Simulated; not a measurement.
# TaReTe4: a trial structure relaxed, part 2 of 3

Where does this trial cell of TaReTe4 go when cell and atoms are let free?

DFT PBE, scalar-relativistic, plane waves, PAW.

## Step 4: Spin check on a coarse mesh

input.yaml reads:

```yaml
crystal:
  lattice:
    - [4.5650589118, -4.6118507537, 0.0]
    - [4.5650589118, 4.6118507537, 0.0]
    - [0.0, 0.0, 3.9850051437]
  atoms:
    - { symbol: Ta, position: [0.0, 0.0, 0.5] }
    - { symbol: Re, position: [0.5, 0.5, 0.0], spin: 1.0 }
    - { symbol: Te, position: [0.6945920948, 0.6945920948, 0.5] }
    - { symbol: Te, position: [0.791611581, 0.208388419, 0.0] }
    - { symbol: Te, position: [0.208388419, 0.791611581, 0.0] }
    - { symbol: Te, position: [0.3054079052, 0.3054079052, 0.5] }
basis:
  ecutwfc: 420
kpoints:
  mp_grid: { grid: [4, 4, 4] }
hamiltonian:
  xc: pbe
scf:
  occupations: { method: gaussian, width: 0.1 }
  lower_state_search: "off"
output:
  forces: true
  stress: true
  eigenvalues: true
  populations: true
magnetization:
  spin_polarized: true
```

Started as:

```sh
dft run input.yaml --threads 1 --pin off --max-ram 2560MiB --backend cpu --events-out ev --progress --plain --runs-dir out
```

Standard output, shortened:

```text
[...]
SCF converged after 23 iterations
Magnetization: -0.0001 μB (46.0000 up, 46.0000 down)
Absolute magnetization: 0.0001 μB (∫|ρ↑−ρ↓|, with the PAW one-centre terms)
Spin contamination: 0.0000 ħ² per cell (⟨S²⟩ above its minimum at these occupations)
[...]
       -0.000000       0.088195       0.000000
        0.000000       0.000000       0.024282
  P = ⅓ Tr σ = 0.0636 GPa (0.636 kbar)
--- Band table (eV; the first three rows and the last of 42) ---
[...]
--- Löwdin populations: 6 sites ---
  site symbol       q [e]    m [muB]
     0     Ta     12.8160    -0.0001
     1     Re     15.0142    -0.0000
     2     Te     15.9188     0.0000
     3     Te     15.9541     0.0000
     4     Te     15.9541     0.0000
     5     Te     15.9188     0.0000
  spilling = 0.004610 (of n_electrons = 92.000000)
```

Wall time 2 min (1 thread of Intel Xeon at 2.50GHz (Skylake/Cascade Lake), shared host); peak memory 0.65 GiB.

Per atom:

```tsv
atom	Löwdin electrons
Ta1	12.82
Re2	15.01
Te3	15.92
Te4	15.95
Te5	15.95
Te6	15.92
```

The Löwdin counts miss 0.42 of the 92 electrons, which the atomic orbitals do not span, so they are no charges.

The same cell is solved with trial moments on Re. The largest site moment that stays is 0.00 μB and the cell's total 0.00 μB. The workflow keeps spin only above 0.25 μB on a site, so the next run goes without spin.

## Step 5: Relaxation on the finer mesh

The end of the coarse run is made exact in the group found at a tolerance of 0.06 Å and reduced to its primitive cell.

input.yaml reads:

```yaml
crystal:
  lattice:
    - [4.5650589118, -4.6118507537, 0.0]
    - [4.5650589118, 4.6118507537, 0.0]
    - [0.0, 0.0, 3.9850051437]
  atoms:
    - { symbol: Ta, position: [0.0, 0.0, 0.5] }
    - { symbol: Re, position: [0.5, 0.5, 0.0] }
    - { symbol: Te, position: [0.6945920948, 0.6945920948, 0.5] }
    - { symbol: Te, position: [0.791611581, 0.208388419, 0.0] }
    - { symbol: Te, position: [0.208388419, 0.791611581, 0.0] }
    - { symbol: Te, position: [0.3054079052, 0.3054079052, 0.5] }
basis:
  ecutwfc: 420
kpoints:
  mp_grid: { grid: [6, 6, 10] }
hamiltonian:
  xc: pbe
scf:
  occupations: { method: gaussian, width: 0.1 }
output:
  forces: true
  stress: true
  eigenvalues: true
  write_density: true
  write_potential: true
  elf: true
  volumetric_format: npy
relax:
  adjacent_minimum: "off"
  f_tol: 0.01
  max_steps: 80
  cell: { stress_tol: 0.05 }
```

Started as:

```sh
dft run input.yaml --threads 1 --pin off --max-ram 2560MiB --backend cpu --events-out ev --progress --plain --runs-dir out
```

Standard output:

```text
Warning: RAYON_NUM_THREADS=1 ignored (pool sized by the plan → 1); use --threads N
[... 10 set-up lines as earlier in the session ...]
Crystal: 6 atoms, lattice volume = 167.796 Å³
Basis set: ecut = 420 eV, 3293 PW (Γ), exchange–correlation on 90×90×54 points (8 copies of the dense FFT grid, shifted against one another)
Bands: 56, of which v1, the nominal top of the filled ones, is band 46 counted from 1 (45 counted from 0)
Symmetry: 8 space group operations
Space group: Cmmm (ITA 65), of the structure as read, at distance tolerance 5.5e-5 Å
k-points: 78 of 360
[... 10 set-up lines as earlier in the session ...]
SCF iter   1: F=—  HF=-48719.351881 eV  |F-HF|=—  |Δ(HF+E_count)|=         —  Δρ=6.77e-3  dr2=2.07e-1  ethr=1.77e-3  ⟨swp⟩=7.0  Hψ=16973  notcnv=0  defer=9
preconditioner: auto → LDOS  [metal: Δε(μ)=0.008 eV  Ē_g=7.382 eV  σ=0.100 eV  W_gap=0.05  n_scr=38 (ndim 8)  ℏωp=17.2 eV  f_vac=0.034  D(μ)=5.38/eV (n_scr^D=38)  β→1.0]
SCF iter   2: F=—  HF=-48719.338525 eV  |F-HF|=—  |Δ(HF+E_count)|=   1.34e-2  Δρ=1.92e-3  dr2=7.75e-3  ethr=2.25e-4  ⟨swp⟩=1.6  Hψ=5174  notcnv=0  defer=56
SCF iter   3: F=—  HF=-48719.338235 eV  |F-HF|=—  |Δ(HF+E_count)|=   2.90e-4  Δρ=1.17e-3  dr2=4.93e-3  ethr=8.42e-6  ⟨swp⟩=2.0  Hψ=7696  notcnv=0  defer=56
SCF iter   4: F=—  HF=-48719.337206 eV  |F-HF|=—  |Δ(HF+E_count)|=   1.03e-3  Δρ=2.28e-4  dr2=1.02e-4  ethr=5.36e-6  ⟨swp⟩=2.0  Hψ=6546  notcnv=0  defer=56
SCF iter   5: F=—  HF=-48719.337180 eV  |F-HF|=—  |Δ(HF+E_count)|=   2.59e-5  Δρ=4.84e-5  dr2=3.12e-6  ethr=1.11e-7  ⟨swp⟩=2.0  Hψ=6592  notcnv=0  defer=56
SCF iter   6: F=—  HF=-48719.337205 eV  |F-HF|=—  |Δ(HF+E_count)|=   2.57e-5  Δρ=1.43e-5  dr2=3.66e-7  ethr=3.39e-9  ⟨swp⟩=2.0  Hψ=5697  notcnv=0  defer=56
SCF iter   7: F=-48719.337205 eV  HF=-48719.337205 eV  |F-HF|=6.14e-9  |Δ(HF+E_count)|=   3.69e-8  Δρ=3.72e-6  dr2=2.38e-8  ethr=1.09e-10  ⟨swp⟩=15.4  Hψ=31405  notcnv=0
SCF 1 converged in 7 iterations: F = -48719.337205 eV  dr2 = 2.38e-8
relax step   1: F+E_penalty+E_count = -48719.33720547 eV  Δ(F+E_penalty+E_count) = +0.000e0 eV  max|allowed force component| = 1.287e-1 eV/Å  Δτ_max = 0.0000 Å  P = -0.014 GPa  Ω = 167.796 Å³  (7 SCF iters, dr2 threshold 1.00e-7 eV, accepted)
Crystal: 6 atoms, lattice volume = 168.211 Å³
Basis set: ecut = 420 eV, 3309 PW (Γ), exchange–correlation on 90×90×54 points (8 copies of the dense FFT grid, shifted against one another)
[... 2 set-up lines as earlier in the session ...]
iter 1 solved again at ethr=1.62e-5 eV; its pass at ethr=3.10e-3 eV (dr2=1.49e-2 eV) is discarded
SCF iter   1: F=—  HF=-48719.335775 eV  |F-HF|=—  |Δ(HF+E_count)|=         —  Δρ=1.86e-3  dr2=1.51e-2  ethr=1.62e-5  ⟨swp⟩=1.1  Hψ=19230  notcnv=0
preconditioner: auto → LDOS  [metal: Δε(μ)=0.005 eV  Ē_g=7.385 eV  σ=0.100 eV  W_gap=0.03  n_scr=38 (ndim 8)  ℏωp=17.2 eV  f_vac=0.037  D(μ)=5.38/eV (n_scr^D=38)  β→1.0]
SCF iter   2: F=—  HF=-48719.334503 eV  |F-HF|=—  |Δ(HF+E_count)|=   1.27e-3  Δρ=8.14e-4  dr2=1.28e-3  ethr=1.62e-5  ⟨swp⟩=2.4  Hψ=6312  notcnv=0
SCF iter   3: F=—  HF=-48719.334227 eV  |F-HF|=—  |Δ(HF+E_count)|=   2.75e-4  Δρ=2.70e-4  dr2=1.87e-4  ethr=1.39e-6  ⟨swp⟩=2.0  Hψ=7849  notcnv=0
SCF iter   4: F=—  HF=-48719.334184 eV  |F-HF|=—  |Δ(HF+E_count)|=   4.37e-5  Δρ=7.22e-5  dr2=2.27e-5  ethr=2.03e-7  ⟨swp⟩=2.0  Hψ=7418  notcnv=0
SCF iter   5: F=-48719.334182 eV  HF=-48719.334182 eV  |F-HF|=2.58e-7  |Δ(HF+E_count)|=   1.40e-6  Δρ=1.64e-5  dr2=4.65e-7  ethr=6.52e-10  ⟨swp⟩=11.4  Hψ=33623  notcnv=0
SCF 2 converged in 5 iterations: F = -48719.334182 eV  dr2 = 4.65e-7
relax step   2: F+E_penalty+E_count = -48719.33418208 eV  Δ(F+E_penalty+E_count) = +3.023e-3 eV  max|allowed force component| = 2.690e-1 eV/Å  Δτ_max = 0.0236 Å  P = +0.076 GPa  Ω = 168.211 Å³  energy of the carried Pulay correction = -1.027e-4 eV  (5 SCF iters, dr2 threshold 6.00e-7 eV, rejected (line search))
Crystal: 6 atoms, lattice volume = 167.963 Å³
Basis set: ecut = 420 eV, 3301 PW (Γ), exchange–correlation on 90×90×54 points (8 copies of the dense FFT grid, shifted against one another)
iter 1 solved again at ethr=1.01e-5 eV; its pass at ethr=3.10e-3 eV (dr2=9.32e-3 eV) is discarded
SCF iter   1: F=—  HF=-48719.340269 eV  |F-HF|=—  |Δ(HF+E_count)|=         —  Δρ=1.35e-3  dr2=9.10e-3  ethr=1.01e-5  ⟨swp⟩=2.0  Hψ=16868  notcnv=0
preconditioner: auto → LDOS  [metal: Δε(μ)=0.003 eV  Ē_g=7.377 eV  σ=0.100 eV  W_gap=0.02  n_scr=38 (ndim 8)  ℏωp=17.2 eV  f_vac=0.036  D(μ)=5.38/eV (n_scr^D=38)  β→1.0]
SCF iter   2: F=—  HF=-48719.339592 eV  |F-HF|=—  |Δ(HF+E_count)|=   6.77e-4  Δρ=5.25e-4  dr2=4.74e-4  ethr=9.90e-6  ⟨swp⟩=1.3  Hψ=4410  notcnv=0
SCF iter   3: F=—  HF=-48719.339490 eV  |F-HF|=—  |Δ(HF+E_count)|=   1.03e-4  Δρ=1.96e-4  dr2=9.17e-5  ethr=5.16e-7  ⟨swp⟩=2.0  Hψ=7849  notcnv=0
SCF iter   4: F=—  HF=-48719.339485 eV  |F-HF|=—  |Δ(HF+E_count)|=   4.33e-6  Δρ=5.06e-5  dr2=1.26e-5  ethr=9.97e-8  ⟨swp⟩=2.0  Hψ=7387  notcnv=0
SCF iter   5: F=—  HF=-48719.339487 eV  |F-HF|=—  |Δ(HF+E_count)|=   1.90e-6  Δρ=1.11e-5  dr2=2.60e-7  ethr=1.37e-8  ⟨swp⟩=1.0  Hψ=4369  notcnv=0
SCF iter   6: F=—  HF=-48719.339489 eV  |F-HF|=—  |Δ(HF+E_count)|=   1.61e-6  Δρ=2.13e-6  dr2=8.07e-9  ethr=2.83e-10  ⟨swp⟩=2.4  Hψ=6670  notcnv=0
SCF iter   7: F=—  HF=-48719.339489 eV  |F-HF|=—  |Δ(HF+E_count)|=   1.66e-9  Δρ=6.51e-7  dr2=7.24e-10  ethr=8.78e-12  ⟨swp⟩=2.0  Hψ=6780  notcnv=0
SCF iter   8: F=—  HF=-48719.339489 eV  |F-HF|=—  |Δ(HF+E_count)|=  1.38e-10  Δρ=2.13e-7  dr2=1.33e-10  ethr=1.00e-12  ⟨swp⟩=2.0  Hψ=6785  notcnv=0
SCF iter   9: F=-48719.339489 eV  HF=-48719.339489 eV  |F-HF|=0.00e0  |Δ(HF+E_count)|=  7.28e-12  Δρ=5.59e-8  dr2=5.76e-12  ethr=1.00e-12  ⟨swp⟩=7.1  Hψ=19574  notcnv=0
SCF 3 converged in 9 iterations: F = -48719.339489 eV  dr2 = 5.76e-12
relax step   3: F+E_penalty+E_count = -48719.33948869 eV  Δ(F+E_penalty+E_count) = -2.283e-3 eV  max|allowed force component| = 7.555e-3 eV/Å  Δτ_max = 0.0065 Å  P = -0.003 GPa  Ω = 167.963 Å³  energy of the carried Pulay correction = -4.147e-5 eV  (9 SCF iters, accepted)
Crystal: 6 atoms, lattice volume = 167.970 Å³
iter 1 solved again at ethr=7.12e-8 eV; its pass at ethr=3.10e-3 eV (dr2=6.55e-5 eV) is discarded
SCF iter   1: F=—  HF=-48719.339560 eV  |F-HF|=—  |Δ(HF+E_count)|=         —  Δρ=1.34e-4  dr2=6.73e-5  ethr=7.12e-8  ⟨swp⟩=3.0  Hψ=19901  notcnv=0
preconditioner: auto → LDOS  [metal: Δε(μ)=0.011 eV  Ē_g=7.381 eV  σ=0.100 eV  W_gap=0.06  n_scr=38 (ndim 8)  ℏωp=17.2 eV  f_vac=0.036  D(μ)=5.37/eV (n_scr^D=38)  β→1.0]
SCF iter   2: F=—  HF=-48719.339577 eV  |F-HF|=—  |Δ(HF+E_count)|=   1.65e-5  Δρ=5.73e-5  dr2=7.42e-6  ethr=7.12e-8  ⟨swp⟩=2.7  Hψ=7398  notcnv=0
SCF iter   3: F=—  HF=-48719.339570 eV  |F-HF|=—  |Δ(HF+E_count)|=   6.16e-6  Δρ=2.88e-5  dr2=1.89e-6  ethr=8.06e-9  ⟨swp⟩=2.0  Hψ=7683  notcnv=0
SCF iter   4: F=—  HF=-48719.339570 eV  |F-HF|=—  |Δ(HF+E_count)|=   5.69e-7  Δρ=8.07e-6  dr2=2.14e-7  ethr=2.06e-9  ⟨swp⟩=2.0  Hψ=7201  notcnv=0
SCF iter   5: F=-48719.339570 eV  HF=-48719.339570 eV  |F-HF|=6.26e-9  |Δ(HF+E_count)|=   4.18e-8  Δρ=1.71e-6  dr2=7.72e-9  ethr=2.10e-11  ⟨swp⟩=8.6  Hψ=29458  notcnv=0
SCF 4 converged in 5 iterations: F = -48719.339570 eV  dr2 = 7.72e-9
relax step   4: F+E_penalty+E_count = -48719.33956973 eV  Δ(F+E_penalty+E_count) = -8.104e-5 eV  max|allowed force component| = 1.833e-3 eV/Å  Δτ_max = 0.0006 Å  P = -0.002 GPa  Ω = 167.970 Å³  energy of the carried Pulay correction = -4.303e-5 eV  (5 SCF iters, dr2 threshold 1.93e-8 eV, accepted)
[... 1 set-up line as earlier in the session ...]
iter 1 solved again at ethr=3.28e-7 eV; its pass at ethr=3.10e-3 eV (dr2=3.02e-4 eV) is discarded
SCF iter   1: F=—  HF=-48719.339446 eV  |F-HF|=—  |Δ(HF+E_count)|=         —  Δρ=7.35e-5  dr2=2.06e-7  ethr=3.28e-7  ⟨swp⟩=4.0  Hψ=27326  notcnv=0
eigensolver tolerance schedule: the retry pair's looser diagonalisation over-reported the residual by 1464.67 of it (diagonalisation noise at 0.18 of the residual, at the tolerance the schedule requests for it); recorded, not acted on — ethr = c·dr2/N_el stays at c = 1.0e-1
preconditioner: auto → LDOS  [metal: Δε(μ)=0.011 eV  Ē_g=7.381 eV  σ=0.100 eV  W_gap=0.06  n_scr=38 (ndim 8)  ℏωp=17.2 eV  f_vac=0.037  D(μ)=5.37/eV (n_scr^D=38)  β→1.0]
SCF iter   2: F=—  HF=-48719.339623 eV  |F-HF|=—  |Δ(HF+E_count)|=   1.77e-4  Δρ=2.22e-6  dr2=8.86e-9  ethr=2.24e-10  ⟨swp⟩=2.6  Hψ=8321  notcnv=0
SCF iter   3: F=—  HF=-48719.339623 eV  |F-HF|=—  |Δ(HF+E_count)|=  3.49e-10  Δρ=1.79e-6  dr2=6.24e-9  ethr=9.63e-12  ⟨swp⟩=2.1  Hψ=8006  notcnv=0
SCF iter   4: F=—  HF=-48719.339623 eV  |F-HF|=—  |Δ(HF+E_count)|=   1.91e-9  Δρ=6.79e-7  dr2=8.20e-10  ethr=6.78e-12  ⟨swp⟩=2.0  Hψ=6634  notcnv=0
SCF iter   5: F=-48719.339623 eV  HF=-48719.339623 eV  |F-HF|=2.91e-11  |Δ(HF+E_count)|=  2.98e-10  Δρ=1.54e-7  dr2=4.90e-11  ethr=1.00e-12  ⟨swp⟩=6.9  Hψ=25415  notcnv=0
SCF 5 converged in 5 iterations: F = -48719.339623 eV  dr2 = 4.90e-11
relax step   5: F+E_penalty+E_count = -48719.33962268 eV  Δ(F+E_penalty+E_count) = -5.296e-5 eV  max|allowed force component| = 1.818e-3 eV/Å  Δτ_max = 0.0000 Å  P = -0.002 GPa  Ω = 167.970 Å³  stress off target by 5.71e-3 GPa  SCF on the basis re-selected at this cell (its energy is not comparable with the rows above)  (5 SCF iters)
basis re-selected at this cell: Δ(F+E_penalty+E_count) = -5.296e-5 eV, ΔP = -0.000 GPa vs the last step (what re-selecting the basis moved, of the pressure what is left beyond the Pulay correction that the steps carried, after the strain that the cell walked since its last selection, with what the two solves' SCF thresholds leave and, on support functions, any second-order correction that the steps lacked; it is no measure of the basis error at this ecutwfc). This SCF's stress stands 5.71e-3 GPa from its target on what of the cell is left free (relax.cell.stress_tol is 5.00e-2 GPa) and its largest allowed force component is 1.82e-3 eV/Å (relax.f_tol is 1.00e-2 eV/Å): within both
SCF converged after 5 iterations
Free energy (F): -48719.339623 eV
Harris-Foulkes:  -48719.339623 eV  (|F-HF|=2.91e-11)
Internal energy: -48719.312780 eV  (E = F + TS)
E sigma→0 (E₀):  -48719.326202 eV
Entropy (-TS):   -0.026842 eV (-4.474 meV/atom)
Fermi energy:    11.198949 eV
--- Per-component energies (eV) ---
  E_band       = -1380.498392
  E_kinetic    = 1627.221677
  E_local      = -7370.055094  (includes V_loc(G=0)·N_el)
  E_nonlocal   = -1173.710179
  E_hartree    = 4119.128738
  E_xc         = -1116.398736
  E_vxc        = -920.976646  (∫ρ·V_xc dr)
  E_paw        = -35708.667792  (= ΣΔE_a)
  E_vpaw       = -1781.235027  (= ΣTr[D̂ρ^β])
  E_aug_tail   = -0.000626  (compensation charges beyond the density's cutoff)
  E_ewald      = -9096.830770
  E_smearing   = -0.026842  (= −TS)
  E_closure    = -0.000000  (closes the sum)
  Σ components = -48719.339623   (vs F -48719.339623, Δ=0.00e0)
--- Forces (eV/Å), atoms counted from 1 ---
  atom   1  Ta     0.00000000     0.00000000     0.00000000
  atom   2  Re     0.00000000     0.00000000     0.00000000
  atom   3  Te    -0.00143186     0.00000000     0.00000000
  atom   4  Te     0.00000000    -0.00181777     0.00000000
  atom   5  Te     0.00000000     0.00181777     0.00000000
  atom   6  Te     0.00143186    -0.00000000    -0.00000000
  max |Σ_I F_I| component: 2.17e-19 eV/Å
--- Stress (GPa, compression-positive) ---
       -0.005707       0.000000       0.000000
        0.000000      -0.001011       0.000000
        0.000000       0.000000       0.000599
  P = ⅓ Tr σ = -0.0020 GPa (-0.020 kbar)
--- Band table (eV; the first three rows and the last of 78) ---
  k-point 0: bands = ["-68.4395", "-57.5003", "-30.5495", "-30.3825", "-30.2671", "-25.8761", "-25.8730", "-25.8705", "-25.8539", "-25.8524", "-25.8476", "-25.8285", "-25.8284", "-25.8273", "-25.8264", "-25.8185", "-25.8160", "-25.7909", "-25.7887", "-25.7845", "-25.7842", "-25.7772", "-25.7671", "-25.7652", "-25.7588", "-24.0500", "-23.9879", "-23.9030", "-1.7959", "0.0033", "0.0112", "0.1689", "4.5057", "6.2505", "6.4628", "7.5247", "7.5781", "7.9533", "8.0533", "9.1247", "9.7624", "10.1714", "10.2810", "10.3134", "11.1798", "11.3387", "11.3629", "11.4679", "12.0087", "12.6541", "12.9339", "13.9986", "15.4493", "15.4889", "15.6894", "15.7520"]
  k-point 1: bands = ["-68.4395", "-57.5003", "-30.5495", "-30.3827", "-30.2677", "-25.8794", "-25.8705", "-25.8683", "-25.8538", "-25.8524", "-25.8497", "-25.8288", "-25.8285", "-25.8261", "-25.8259", "-25.8180", "-25.8163", "-25.7910", "-25.7887", "-25.7845", "-25.7843", "-25.7761", "-25.7667", "-25.7647", "-25.7605", "-24.0550", "-23.9876", "-23.9009", "-1.7123", "0.0207", "0.0435", "0.1721", "4.5860", "6.3378", "6.5247", "7.3214", "7.3462", "8.1914", "8.2811", "8.4113", "9.8313", "9.9891", "10.3116", "10.3205", "10.6281", "11.1064", "11.6056", "11.7630", "11.9291", "12.8657", "12.8827", "14.1760", "14.6816", "14.7870", "16.3256", "16.6698"]
  k-point 2: bands = ["-68.4395", "-57.5001", "-30.5493", "-30.3832", "-30.2694", "-25.8823", "-25.8703", "-25.8614", "-25.8545", "-25.8535", "-25.8523", "-25.8297", "-25.8288", "-25.8248", "-25.8235", "-25.8169", "-25.8165", "-25.7912", "-25.7888", "-25.7847", "-25.7846", "-25.7732", "-25.7658", "-25.7651", "-25.7635", "-24.0681", "-23.9871", "-23.8954", "-1.4702", "0.0451", "0.1339", "0.1797", "4.8142", "6.5980", "6.6812", "7.0520", "7.1003", "7.4810", "8.5151", "8.5465", "8.9626", "9.4094", "9.8736", "10.3805", "10.7094", "11.0314", "11.1873", "11.9258", "12.4150", "12.7428", "13.2362", "14.1684", "14.4060", "14.5123", "15.0488", "17.4979"]
  k-point 77: bands = ["-68.4394", "-57.4999", "-30.5488", "-30.3845", "-30.2738", "-25.8852", "-25.8699", "-25.8667", "-25.8526", "-25.8524", "-25.8477", "-25.8309", "-25.8296", "-25.8219", "-25.8193", "-25.8181", "-25.8110", "-25.7909", "-25.7885", "-25.7852", "-25.7848", "-25.7797", "-25.7645", "-25.7625", "-25.7625", "-24.1024", "-23.9856", "-23.8811", "-0.0712", "-0.0688", "0.0035", "0.1073", "5.1427", "5.3949", "6.1595", "6.3889", "7.4217", "7.8238", "7.9467", "8.0508", "9.0596", "9.5957", "9.9583", "10.2754", "10.8814", "11.2216", "11.5952", "11.7196", "11.7916", "12.1308", "13.3561", "14.0398", "14.4800", "14.8336", "15.0059", "15.1035"]
--- Relaxed structure (4 steps of the walk, 3 accepted, 1 SCFs on fresh bases) ---
  F+E_penalty+E_count = -48719.33962268 eV   max|allowed force component| = 1.818e-3 eV/Å   (the final SCF, on the basis selected at the relaxed cell)
  cell:  # Å, volume = 167.9697 Å³
    - [4.570852950487626, -4.629481003222892, 7.017453849725526e-19]
    - [4.570852950487626, 4.629481003222892, 7.01745384972557e-19]
    - [6.125789442617983e-19, 1.9480670619539822e-33, 3.968912076410032]
  atoms:
    - { symbol: Ta, position: [1.385417536777934e-20, 1.3854175367779315e-20, 0.5] }
    - { symbol: Re, position: [0.5, 0.5, 0.0] }
    - { symbol: Te, position: [0.6939450439119836, 0.6939450439119836, 0.5] }
    - { symbol: Te, position: [0.7914856724543569, 0.20851432754564309, 0.0] }
    - { symbol: Te, position: [0.20851432754564309, 0.7914856724543569, 0.0] }
    - { symbol: Te, position: [0.3060549560880161, 0.3060549560880161, 0.5] }
```

Wall time 8.6 min (1 thread of Intel Xeon at 2.50GHz (Skylake/Cascade Lake), shared host); peak memory 0.82 GiB.

The steps of the relaxation:

| step | energy from step 1 (eV/cell) | largest force component (eV/Å) | pressure (GPa) | volume (Å³) |
| --- | --- | --- | --- | --- |
| 1 | 0.0000 | 0.1287 | -0.01 | 167.80 |
| 2 | 0.0030 | 0.2690 | 0.08 | 168.21 |
| 3 | -0.0023 | 0.0076 | 0.00 | 167.96 |
| 4 | -0.0024 | 0.0018 | 0.00 | 167.97 |
| 5 | -0.0024 | 0.0018 | 0.00 | 167.97 |

Step 1 is the start. Step 5 repeats the geometry before it on a plane-wave basis chosen anew for that cell, so its energy need not be comparable with the rows above. Step 2 was tried and not accepted.

Lengths and angles in the start's conventional setting:

|  | before | after | change |
| --- | --- | --- | --- |
| a (Å) | 9.130 | 9.142 | +0.1 % |
| b (Å) | 9.224 | 9.259 | +0.4 % |
| c (Å) | 3.985 | 3.969 | -0.4 % |
| volume (Å³/atom) | 27.97 | 27.99 | +0.1 % |
| shortest distance (Å) | 2.670 | 2.661 | -0.3 % |
| space group (0.01 Å) | Cmmm | Cmmm | same |

The run keeps the 8 symmetry operations of the start, so it could not have lowered the symmetry.

Axes a, b and c in the maps are those of this run's conventional cell (a, b, c = 9.142, 9.259, 3.969 Å).

Density in a lattice plane of the grid's cell (edges 9.14 and 3.97 Å, at 0.000 of the third edge), which holds Ta and Re and Te.

Values in e/Å³, 6 rows by 12 columns:
```
 0.21  0.13  0.08  0.17  0.34  0.73  3.56  0.73  0.34  0.17  0.08  0.13
 2.86  0.60  0.27  1.15  2.35  0.50  0.33  0.50  2.35  1.15  0.27  0.60
 3.06  2.03  0.46  6.34 13.64  0.56  0.16  0.56 13.64  6.34  0.46  2.03
 2.86  0.60  0.27  1.15  2.35  0.50  0.33  0.50  2.35  1.15  0.27  0.60
 0.21  0.13  0.08  0.17  0.34  0.73  3.56  0.73  0.34  0.17  0.08  0.13
 0.14  0.09  0.04  0.06  0.19  2.32  6.42  2.32  0.19  0.06  0.04  0.09
```
Columns run along the first of these edges and rows up along the second, over one cell in 12 and 6 even steps from the bottom left corner. Atoms in the plane (fractional): Ta at (1.00, 0.50), Re at (0.50, 1.00), Te at (0.69, 0.50), Te at (0.31, 0.50).

ELF in the same plane.

Ten even steps from '0' (0.00) to '9' (0.72):
```
222112466448984466421122
321257767853535876775212
895387522575357522578359
078387100364246300178387
895387522575357522578359
321257767853535876775212
222112466448984466421122
432100024489398442000123
```
Columns run along the first of these edges and rows up along the second, over one cell in 24 and 8 even steps from the bottom left corner. Atoms in the plane (fractional): Ta at (1.00, 0.50), Re at (0.50, 1.00), Te at (0.69, 0.50), Te at (0.31, 0.50).

Both are smooth fields of the valence electrons: close to the nuclei they are not physical.

Maxima of ELF outside the ion cores: 0.70 beside Te, off the lines to its neighbours, 1.3 Å from Te; 0.69 on the Te–Ta line, 1.3 Å from Te.

(Part 2 of 3 ends here.)
